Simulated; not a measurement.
# Ta2CN: single points about a listed cell

How do energy, forces, pressure and gap of Ta2CN change under random distortions, distortions that keep the symmetry, other functionals? Each case is one self-consistent run.

Program: an electronic-structure code. Level of theory: DFT PBEsol, scalar-relativistic, plane waves, PAW. These are calculated values, not measurements.

### Step 1. The structure to begin with

Symmetry: P4/mmm, No. 123, tetragonal system. The conventional cell has a = 3.147 Å, b = 3.147 Å, c = 4.458 Å, α = 90.00°, β = 90.00°, γ = 90.00°. Around Ta (site symmetry 4/mmm) lie 4 N at 2.23 Å and 2 C at 2.23 Å. Around Ta (site symmetry 4/mmm) lie 4 C at 2.23 Å and 2 N at 2.23 Å. C (site symmetry 4/mmm) is surrounded by 6 Ta at 2.23 Å. Around N (site symmetry 4/mmm) lie 6 Ta at 2.23 Å.

Coordinates:

```cif
data_structure
_symmetry_space_group_name_H-M 'P4/mmm'
_symmetry_Int_Tables_number 123
_cell_length_a 3.1468
_cell_length_b 3.1468
_cell_length_c 4.4577
_cell_angle_alpha 90.000
_cell_angle_beta 90.000
_cell_angle_gamma 90.000
_cell_volume 44.14
loop_
_atom_site_label
_atom_site_type_symbol
_atom_site_symmetry_multiplicity
_atom_site_Wyckoff_symbol
_atom_site_fract_x
_atom_site_fract_y
_atom_site_fract_z
_atom_site_occupancy
Ta1 Ta 1 a 0.00000 0.00000 0.00000 1
Ta2 Ta 1 d 0.50000 0.50000 0.50000 1
C1 C 1 b 0.00000 0.00000 0.50000 1
N1 N 1 c 0.50000 0.50000 0.00000 1
```

The structure comes from the Materials Project (structure only).

### Step 2. A random distortion

What differs from the listed cell: strain xx, yy, zz, yz, xz, xy = -0.4, -0.1, +2.7, +0.3, -0.9, +0.1 %; atoms moved by 0.03 Å root mean square, at most 0.04 Å.

input.yaml

```yaml
crystal:
  lattice:
    - [3.1331100312, 0.0023915429, -0.0298313512]
    - [0.0023915429, 3.1441866511, 0.0078669175]
    - [-0.042258996, 0.01114425, 4.579930134]
  atoms:
    - { symbol: Ta, position: [0.0003718102, 0.0073122668, -0.0023689347] }
    - { symbol: Ta, position: [0.4922428321, 0.4901708643, 0.5005608273] }
    - { symbol: C, position: [0.008742306, 0.0062381486, 0.4995849878] }
    - { symbol: "N", position: [0.4986430517, 0.4962787204, 0.0022231195] }
basis:
  ecutwfc: 420
kpoints:
  mp_grid: { grid: [12, 12, 8] }
hamiltonian:
  xc: pbesol
scf:
  occupations: { method: gaussian, width: 0.1 }
output:
  forces: true
  stress: true
  eigenvalues: true
  populations: true
```

Log, cut to the lines that bear on the results:

```text
Warning: RAYON_NUM_THREADS=1 ignored (pool sized by the plan → 1); use --threads N
[...]
Pseudopotentials: kind: paw
Pseudopotential: Ta, paw, valence charge 13, recommended cutoff 420 eV (normal), Ta.paw
Pseudopotential: C, paw, valence charge 4, recommended cutoff 420 eV (normal), C.paw
Pseudopotential: N, paw, valence charge 5, recommended cutoff 420 eV (normal), N.paw
Functional definition: PBEsol
[...]
Crystal: 4 atoms, lattice volume = 45.113 Å³
Basis set: ecut = 420 eV, 889 PW (Γ), exchange–correlation on 48×48×64 points (8 copies of the dense FFT grid, shifted against one another)
Bands: 22, of which v1, the nominal top of the filled ones, is band 18 counted from 1 (17 counted from 0)
Symmetry: 1 space group operations
Space group: P1 (ITA 1), of the structure as read, at distance tolerance 3.6e-5 Å
k-points: 580 of 1152 (time reversal used)
[...]
SCF iter   1: F=—  HF=-20241.480057 eV  |F-HF|=—  |Δ(HF+E_count)|=         —  Δρ=1.26e-2  dr2=8.50e-2  ethr=1.77e-3  ⟨swp⟩=5.2  Hψ=55537  notcnv=0
[...]
SCF iter   6: F=-20241.460464 eV  HF=-20241.460464 eV  |F-HF|=2.41e-8  |Δ(HF+E_count)|=   2.95e-8  Δρ=9.21e-6  dr2=4.16e-8  ethr=2.86e-10  ⟨swp⟩=7.2  Hψ=57120  notcnv=0
[...]
SCF converged after 6 iterations
Free energy (F): -20241.460464 eV
[...]
E sigma→0 (E₀):  -20241.455561 eV
Entropy (-TS):   -0.009806 eV (-2.452 meV/atom)
Fermi energy:    19.820338 eV
[...]
--- Forces (eV/Å), atoms counted from 1 ---
  atom   1  Ta    -0.04502367    -0.33100002     0.06341705
  atom   2  Ta     0.59621582     0.63560815     0.04180446
  atom   3  C     -0.60327825    -0.55427029    -0.05429867
  atom   4  N      0.05210228     0.24968142    -0.05094747
[...]
--- Stress (GPa, compression-positive) ---
       -9.684341       0.274833       2.161383
        0.274833     -10.607452      -0.575362
        2.161383      -0.575362     -25.177201
  P = ⅓ Tr σ = -15.1563 GPa (-151.563 kbar)
--- Band table (eV; the first three rows and the last of 580) ---
  k-point 0: bands = ["-49.4458", "-49.1380", "-16.1983", "-15.8963", "-15.8888", "-15.5988", "-15.4781", "-15.4690", "2.1476", "6.1357", "13.8347", "14.9991", "15.8932", "15.9228", "17.7278", "17.8354", "18.2639", "18.3656", "18.6037", "18.9338", "19.8443", "20.4042"]
[...]
--- Löwdin populations: 4 sites ---
  site symbol       q [e]
     0     Ta     12.1574
     1     Ta     12.1947
     2      C      4.8059
     3      N      5.7040
  spilling = 0.003944 (of n_electrons = 35.000000)
```

It took 47 s on 1 thread of an x86-64 CPU, shared host; peak memory 0.82 GiB.

By site:

```csv
atom,Löwdin electrons
Ta1,12.16
Ta2,12.19
C3,4.81
N4,5.70
```

Sizes of the forces (eV/Å): Ta1 0.34, Ta2 0.87, C3 0.82, N4 0.26.

### Step 3. Another functional, on a distorted cell: r2SCAN

The change: strain xx, yy, zz, yz, xz, xy = +2.9, +2.9, -6.1, +0.0, +0.0, +0.0 %.

input.yaml

```yaml
crystal:
  lattice:
    - [3.2368274715, 0.0, 0.0]
    - [0.0, 3.2368274715, 0.0]
    - [0.0, 0.0, 4.184086374]
  atoms:
    - { symbol: Ta, position: [0.0, 0.0, 0.0] }
    - { symbol: Ta, position: [0.5, 0.5, 0.5] }
    - { symbol: C, position: [0.0, 0.0, 0.5] }
    - { symbol: "N", position: [0.5, 0.5, 0.0] }
basis:
  ecutwfc: 500
kpoints:
  mp_grid: { grid: [14, 14, 10] }
hamiltonian:
  xc: r2scan
scf:
  occupations: { method: gaussian, width: 0.1 }
output:
  forces: true
  stress: true
  eigenvalues: true
```

Log, cut to the lines that bear on the results:

```text
Warning: RAYON_NUM_THREADS=1 ignored (pool sized by the plan → 1); use --threads N
[...]
[... 1 set-up line as earlier in the session ...]
Pseudopotential: Ta, paw, valence charge 13, recommended cutoff 500 eV (meta_gga), Ta.paw
Pseudopotential: C, paw, valence charge 4, recommended cutoff 500 eV (meta_gga), C.paw
Pseudopotential: N, paw, valence charge 5, recommended cutoff 500 eV (meta_gga), N.paw
Functional definition: r2SCAN
[...]
Crystal: 4 atoms, lattice volume = 43.837 Å³
Basis set: ecut = 500 eV, 1139 PW (Γ), exchange–correlation on 96×96×128 points (64 copies of the dense FFT grid, shifted against one another)
Bands: 22, of which v1, the nominal top of the filled ones, is band 18 counted from 1 (17 counted from 0)
Symmetry: 16 space group operations
Space group: P4/mmm (ITA 123), of the structure as read, at distance tolerance 3.5e-5 Å
k-points: 216 of 1960
[...]
SCF converged after 7 iterations
Free energy (F): -20528.017469 eV
[...]
E sigma→0 (E₀):  -20528.014495 eV
Entropy (-TS):   -0.005947 eV (-1.487 meV/atom)
Fermi energy:    20.741003 eV
[...]
--- Forces (eV/Å), atoms counted from 1 ---
  atom   1  Ta    -0.00000000     0.00000000     0.00000000
  atom   2  Ta     0.00000000     0.00000000     0.00000000
  atom   3  C     -0.00000000     0.00000000     0.00000000
  atom   4  N      0.00000000     0.00000000     0.00000000
[...]
--- Stress (GPa, compression-positive) ---
      -16.909136       0.000000       0.000000
        0.000000     -16.909136       0.000000
        0.000000       0.000000      43.671449
  P = ⅓ Tr σ = 3.2844 GPa (32.844 kbar)
--- Band table (eV; the first three rows and the last of 216) ---
  k-point 0: bands = ["-50.4494", "-50.3662", "-16.7289", "-16.4185", "-16.4185", "-16.0636", "-16.0636", "-16.0324", "1.5606", "5.8539", "15.0950", "15.5088", "16.0155", "16.0155", "18.6439", "18.6439", "18.9384", "19.0085", "19.0085", "19.6922", "20.4777", "20.7848", "23.2251", [...]
[...]
```

Wall time 21 s (1 thread of an x86-64 CPU, shared host); peak memory 0.64 GiB.

### Step 4. Strain and moves within the space group

Against the listed cell: strain xx, yy, zz, yz, xz, xy = -2.0, -2.0, +4.0, +0.0, +0.0, +0.0 %.

Edit input.yaml of step 3 so:

```diff
@@ -2,5 +2,5 @@
   lattice:
-    - [3.2368274715, 0.0, 0.0]
-    - [0.0, 3.2368274715, 0.0]
-    - [0.0, 0.0, 4.184086374]
+    - [3.0847756901, 0.0, 0.0]
+    - [0.0, 3.0847756901, 0.0]
+    - [0.0, 0.0, 4.63734531]
   atoms:
@@ -11,3 +11,3 @@
 basis:
-  ecutwfc: 500
+  ecutwfc: 420
 kpoints:
@@ -15,3 +15,3 @@
 hamiltonian:
-  xc: r2scan
+  xc: pbesol
 scf:
```

Log, cut to the lines that bear on the results:

```text
Warning: RAYON_NUM_THREADS=1 ignored (pool sized by the plan → 1); use --threads N
[...]
[... 5 set-up lines as earlier in the session ...]
[...]
Crystal: 4 atoms, lattice volume = 44.128 Å³
Basis set: ecut = 420 eV, 855 PW (Γ), exchange–correlation on 48×48×64 points (8 copies of the dense FFT grid, shifted against one another)
Bands: 22, of which v1, the nominal top of the filled ones, is band 18 counted from 1 (17 counted from 0)
[... 2 set-up lines as earlier in the session ...]
k-points: 216 of 1960
[...]
SCF converged after 6 iterations
Free energy (F): -20241.467275 eV
[...]
E sigma→0 (E₀):  -20241.463160 eV
Entropy (-TS):   -0.008230 eV (-2.058 meV/atom)
Fermi energy:    20.330612 eV
[...]
--- Forces (eV/Å), atoms counted from 1 ---
  atom   1  Ta    -0.00000000     0.00000000     0.00000000
  atom   2  Ta     0.00000000     0.00000000     0.00000000
  atom   3  C     -0.00000000    -0.00000000     0.00000000
  atom   4  N      0.00000000    -0.00000000     0.00000000
[...]
--- Stress (GPa, compression-positive) ---
        2.350128       0.000000       0.000000
        0.000000       2.350128       0.000000
        0.000000       0.000000     -26.900294
  P = ⅓ Tr σ = -7.4000 GPa (-74.000 kbar)
--- Band table (eV; the first three rows and the last of 216) ---
  k-point 0: bands = ["-48.9475", "-48.5432", "-15.7049", "-15.3822", "-15.3822", "-15.0531", "-14.8800", "-14.8800", "2.4144", "6.4434", "14.0925", "15.4166", "16.4046", "16.4046", "18.1367", "18.1809", "18.8670", "18.8670", "19.2866", "19.2866", "19.9272", "21.0136"]
[...]
```

It took 6.9 s on 1 thread of an x86-64 CPU, shared host; peak memory 0.5 GiB.

### Step 5. All points side by side

| step | case | energy (meV/atom) | pressure (GPa) | largest force (eV/Å) | gap on the mesh (eV) |
| --- | --- | --- | --- | --- | --- |
| 2 | a random distortion | +0.0 | -15.2 | 0.87 | 0.00 |
| 3 | another functional, on a distorted cell: r2SCAN | n/a | 3.3 | 0.00 | 0.00 |
| 4 | strain and moves within the space group | -1.9* | -7.4 | 0.00 | 0.00 |

Energies are counted from step 2, with the smearing taken to zero; a star marks another k mesh, which blurs the difference by a few meV. Other atoms or functionals have another zero of energy (n/a). A gap of 0.00 means a metal on the mesh.

In words: Among the distorted cells of the listed formula and level the largest force, 0.87 eV/Å, acts on Ta2 in step 2. The distorted cells of the listed formula and level are metallic on the mesh. These runs have no spin-orbit coupling; with Ta it would split and shift bands. Spin polarisation was off, and a magnetic state may lie lower.
